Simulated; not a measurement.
**KZnF3 (Pm-3m): cleavage or sliding curve**

What does it cost to pull KZnF3 (Pm-3m) apart? Wanted for KZnF3 (Pm-3m): a cleavage or sliding curve.

Program: an electronic-structure code, driven from Python. Level of theory: DFT PBE, plane waves, PAW. These are calculated values, not measurements.

### Step 1. The system

Symmetry: Pm-3m, No. 221, cubic system. The conventional cell has a = 4.050 Å, b = 4.050 Å, c = 4.050 Å, α = 90.00°, β = 90.00°, γ = 90.00°. K (site symmetry m-3m) has 12 F at 2.86 Å as nearest neighbours. Around Zn (site symmetry m-3m) lie 6 F at 2.02 Å. Around F (site symmetry 4/mmm) lie 2 Zn at 2.02 Å and 4 K at 2.86 Å.

The script holds or builds the structure itself.

### Step 2. Script

Contents of cleave_kznf3.py:

```python
"""Pulling the layers of KZnF3 apart."""

import logging
import sys
import warnings

import dft as az
import numpy as np

logging.basicConfig(stream=sys.stdout, format="%(levelname)s %(message)s")
log = logging.getLogger("kznf3")
log.setLevel(logging.INFO)

SIGMA = 0.1
KMESH = (4, 4, 4)

vectors0 = np.array([
    [4.05, 0.0, 0.0],
    [0.0, 4.05, 0.0],
    [0.0, 0.0, 4.05],
])
sites = [
    ("K", [0.0, 0.0, 0.0]),
    ("Zn", [0.5, 0.5, 0.5]),
    ("F", [0.5, 0.5, 0.0]),
    ("F", [0.0, 0.5, 0.5]),
    ("F", [0.5, 0.0, 0.5]),
]


def make_crystal(cell):
    crystal = az.Crystal(lattice=az.Lattice.of(cell))
    for symbol, position in sites:
        crystal = crystal.atom(symbol, position)
    return crystal

warnings.simplefilter("ignore", az.DeckWarning)

block = make_crystal(vectors0).supercell(1, 1, 1).resolved()
cell0 = np.array(block.lattice.vectors)
xyz = np.array([site.position for site in block.sites]) @ cell0
normal = np.cross(cell0[0], cell0[1])
area = np.linalg.norm(normal)
normal *= np.sign(normal @ cell0[2]) / area
# the atoms stay where they are; only the third vector changes
energies = []
for amount in [0, 0.5, 1.0, 2.0, 4.0]:
    cell = cell0.copy()
    cell[2] += amount * normal
    moved = az.Crystal(lattice=az.Lattice.of(cell))
    for site, fraction in zip(block.sites, xyz @ np.linalg.inv(cell)):
        moved = moved.atom(site.symbol, fraction)
    job = (
        moved.calculation()
        .functional(az.Functional.PBE)
        .pseudopotentials("paw")
        .occupations(az.OccupationsMethod.FERMI_DIRAC, width=SIGMA)
        .kpoints(*KMESH)
    )
    energies.append(job.run(threads=1).report["free_energy_ev"])
    log.info(f"gap {amount:4.2f} A: {(energies[-1] - energies[0]) / area * 16.02177:8.4f} J/m^2")
```

### Step 3. Launch

The run is started by

```console
$ python cleave_kznf3.py
```

The program printed:

```text
INFO gap 0.00 A:   0.0000 J/m^2
INFO gap 0.50 A:   0.1649 J/m^2
INFO gap 1.00 A:   0.4125 J/m^2
INFO gap 2.00 A:   0.6224 J/m^2
INFO gap 4.00 A:   0.6924 J/m^2
```

Wall time 15 s (1 thread of Arm Neoverse V1, shared host); peak memory 0.41 GiB.

### Step 4. What the script built

Run 5 starts from these 5 atoms:

```xyz
5
Lattice="4.050 0.000 0.000 0.000 4.050 0.000 0.000 0.000 8.050" Properties=species:S:1:pos:R:3 pbc="T T T"
K     0.000    0.000    0.000
Zn    2.025    2.025    2.025
F     2.025    2.025    0.000
F     0.000    2.025    2.025
F     2.025    0.000    2.025
```

Lines on the test bed's own set-up are left out of the output.

### Step 5. What each run gave

One row for each of the 5 runs:

```tsv
run	space group	c (Å)	energy from run 1 (meV/atom)	SCF cycles	CPU time (s)
1	Pm-3m	4.050	0.00	7	1.1
2	P4mm	4.550	33.76	7	2.6
3	P4mm	5.050	84.46	7	2.8
4	P4mm	6.050	127.44	7	3.5
5	P4mm	8.050	141.78	7	4.5
```

### Step 6. What came out

| quantity | value |
| --- | --- |
| highest energy per area in the scan | 0.6924 J/m² |
| runs compared | 5 |
| range of energy | 141.78 meV/atom |
| lowest point, c (Å) | 4.050 |

**Reading.** The energy per area reaches 0.6924 J/m², and is still rising at the last point. The blocks are rigid and only a cell or so thick: relaxation and thickness would change it. The lowest point is at the first value of the scan; the highest lies 141.8 meV/atom above it. The dearest, run 5, took some 4.3 times as long as run 1. What to keep in mind:
- The atoms are held rigidly, so these energies lie above those of relaxed faces or faults.
